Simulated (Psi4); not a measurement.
# CsCl (SMILES [Cl][Cs]): a chain of runs

We compute a structure relaxation (B97-3c/def2-mTZVP), then vibrational wavenumbers of CsCl. 

The results are computed with Psi4 1.11.

**Measured values to compare with.**

Huber and Herzberg, Constants of Diatomic Molecules quotes, for the gas: bond length 2.90627 Å.

The results are compared with them further down.

## (1) The structure to begin with

CsCl: 2 atoms, total charge 0, spin state singlet. SMILES: `[Cl][Cs]`. Geometry: the measured bond length. The run starts from this shape.

Bond lengths: Cl1–Cs2 2.906 Å.

## (2) A geometry optimisation at B97-3c/def2-mTZVP (density fitting, core potential) (run 1)

run.py

```python
import psi4

psi4.set_memory('1600 MB')
psi4.set_num_threads(1)
psi4.set_output_file('psi4.out', False)

molecule = psi4.geometry("""
0 1
Cl     0.00000000     0.00000000     0.00000000
Cs     0.00000000     0.00000000     5.49205812
units au
""")

psi4.set_options({
    'geom_maxiter': 60,
})

E = psi4.optimize("b97-3c")
print('E =', round(E, 9))
molecule.save_xyz_file('final.xyz', False)
```

Command:

```console
$ python run.py
```

psi4.out:

```text
[...]
    !!!  WARNING: ECP capability is in beta. Please check occupations closely.  !!!
[...]
  Running in c2v symmetry.
[...]
  Nuclear repulsion =   27.858408752600745
[...]
  Multiplicity = 1
[...]
  Nalpha       = 13
  Nbeta        = 13
[...]
    Number of basis functions: 51
[...]
   @DF-RKS iter   1:  -480.30922597097242   -4.27157e-01   1.57668e-02 ADIIS/DIIS
[...]
    !!!  WARNING: ECP capability is in beta. Please check occupations closely.  !!!
[...]
   @DF-RKS iter   7:  -480.43176142132035   -5.68434e-13   6.95959e-10 DIIS
[...]
    Orbital Energies [Eh]
    ---------------------
    Doubly Occupied:
       1A1  -100.493695     2A1    -9.079622     3A1    -6.907835
       1B1    -6.907284     1B2    -6.907284     4A1    -0.992983
       5A1    -0.598602     2B1    -0.500788     2B2    -0.500788
       6A1    -0.487581     7A1    -0.175062     3B1    -0.169862
       3B2    -0.169862
[...]
  @DF-RKS Final Energy:  -480.43176142132035
   => Energetics <=
    Nuclear Repulsion Energy =             27.2562918339214733
    One-Electron Energy =                -725.7611320185397972
    Two-Electron Energy =                 249.5983301764774467
    DFT Exchange-Correlation Energy =     -31.5220473682360840
    Empirical Dispersion Energy =          -0.0032040449434446
    VV10 Nonlocal Energy =                  0.0000000000000000
    Total Energy =                       -480.4317614213203456
[...]
 Multipole Moments:
 ------------------------------------------------------------------------------------
     Multipole            Electronic (a.u.)      Nuclear  (a.u.)        Total (a.u.)
 ------------------------------------------------------------------------------------
 L = 1.  Multiply by 2.5417464519 to convert [e a0] to [Debye]
 Dipole X            :          0.0000000            0.0000000            0.0000000
 Dipole Y            :          0.0000000            0.0000000            0.0000000
 Dipole Z            :         69.1248097          -65.0259970            4.0988127
 Magnitude           :                                                    4.0988127
[...]
  -Total Gradient:
     Atom            X                  Y                   Z
    ------   -----------------  -----------------  -----------------
       1       -0.000000000000     0.000000000000    -0.001553953275
       2       -0.000000000000     0.000000000000    -0.001518906604
[...]
    Final optimized geometry and variables:
    Molecular point group: c2v
    Full point group: C_inf_v
    Geometry (in Bohr), charge = 0, multiplicity = 1:
    CL           0.000000000000     0.000000000000    -4.444093935405
    CS           0.000000000000     0.000000000000     1.169288872948
[...]
```

The script printed:

```text
Optimizer: Optimization complete!
E = -480.431761421
```

It took 7.2 s on 1 thread of Intel Xeon Platinum 8488C (Sapphire Rapids), shared host; peak memory 0.3 GiB.

The path in brief:

```tsv
step	energy from the first frame kept (eV)	largest force (eV/Å)
0	0.0000	0.3523
1	-0.0024	0.0874
2	-0.0026	0.0799
```

After the run. Bond lengths: Cl1–Cs2 2.970 Å.

## (3) The harmonic vibrations at B97-3c/def2-mTZVP (density fitting, core potential) (run 2)

job.dat

```
memory 1600 mb

molecule m {
  0 1
  Cl     0.000000     0.000000    -0.050829
  Cs     0.000000     0.000000     2.919646
}

set {
  t                          298.15
  rotational_symmetry_number 1
}

energy_value = frequency('b97-3c')
print_variables()
```

Command:

```console
$ psi4 -i job.dat -o job.out -n 1
```

job.out, cut to the lines that bear on the results:

```text
[...]
    !!!  WARNING: ECP capability is in beta. Please check occupations closely.  !!!
[...]
  Running in c2v symmetry.
[...]
  Nuclear repulsion =   27.256285015867832
[...]
  Multiplicity = 1
[...]
  Nalpha       = 13
  Nbeta        = 13
[...]
    Number of basis functions: 51
[...]
   @DF-RKS iter   1:  -480.30945143894644   -4.35499e-01   1.57279e-02 DIIS/ADIIS
[...]
  Running in cs symmetry.
[...]
   @DF-RKS iter  11:  -480.43176141836727   -5.68434e-13   7.68737e-10 DIIS
[...]
  @DF-RKS Final Energy:  -480.43176141836727
   => Energetics <=
    Nuclear Repulsion Energy =             27.2562846253083606
    One-Electron Energy =                -725.7611185862776892
    Two-Electron Energy =                 249.5983239287621984
    DFT Exchange-Correlation Energy =     -31.5220473426073724
    Empirical Dispersion Energy =          -0.0032040435527093
    VV10 Nonlocal Energy =                  0.0000000000000000
    Total Energy =                       -480.4317614183672731
[...]
 Multipole Moments:
 ------------------------------------------------------------------------------------
     Multipole            Electronic (a.u.)      Nuclear  (a.u.)        Total (a.u.)
 ------------------------------------------------------------------------------------
 L = 1.  Multiply by 2.5417464519 to convert [e a0] to [Debye]
 Dipole X            :          0.0000000            0.0000000            0.0000000
 Dipole Y            :          0.0117020           -0.0110081            0.0006939
 Dipole Z            :         69.1248277          -65.0260133            4.0988144
 Magnitude           :                                                    4.0988144
[...]
  -Total Gradient:
     Atom            X                  Y                   Z
    ------   -----------------  -----------------  -----------------
       1        0.000000000000    -0.000000263088    -0.001554013205
       2        0.000000000000    -0.000000257101    -0.001518846035
[...]
  ==> Harmonic Vibrational Analysis <==
[...]
  Freq [cm^-1]                 196.3186
[...]
  IR activ [km/mol]            51.7327
[...]
  Total E_0, Enthalpy at 0 [K]                                                         -480.43131417 [Eh]
[...]
  Total H, Enthalpy at  298.15 [K]                                                     -480.42744300 [Eh]
[...]
  Total G, Gibbs energy at  298.15 [K]                                                 -480.45658234 [Eh]
[...]
```

Standard output:

```text
Warning: used thermodynamics relations inappropriate for low-frequency modes: ['196.3186']
```

Wall time 11 s (1 thread of Intel Xeon Platinum 8488C (Sapphire Rapids), shared host); peak memory 0.29 GiB.

## (4) Outcome

```
                                                                           quantity             value
                                  run 1, B97-3c/def2-mTZVP: total energy at the end     -480.43176 Eh
                                            run 1, B97-3c/def2-mTZVP: dipole moment           10.42 D
                                              run 1, B97-3c/def2-mTZVP: HOMO energy          -4.62 eV
                                              run 1, B97-3c/def2-mTZVP: LUMO energy          -1.46 eV
                                            run 1, B97-3c/def2-mTZVP: HOMO–LUMO gap           3.16 eV
                                              run 1, B97-3c/def2-mTZVP: bond length           2.970 Å
                                      run 2, B97-3c/def2-mTZVP: harmonic wavenumber          196 cm⁻¹
                                        run 2, B97-3c/def2-mTZVP: zero-point energy        1.2 kJ/mol
run 2, B97-3c/def2-mTZVP: ideal-gas entropy at 298.15 K (symmetry number 1 as used)  61.3 cal/(mol K)
```

**Reading.** The optimisation (run 1, B97-3c/def2-mTZVP) took 3 steps and changed the energy by -0.003 eV. The measured bond length is 2.906 Å (Huber and Herzberg, Constants of Diatomic Molecules); the computed value is 0.064 Å (2.2 %) too high. The one mode (run 2, B97-3c/def2-mTZVP) is real, so the shape is a minimum at this level.
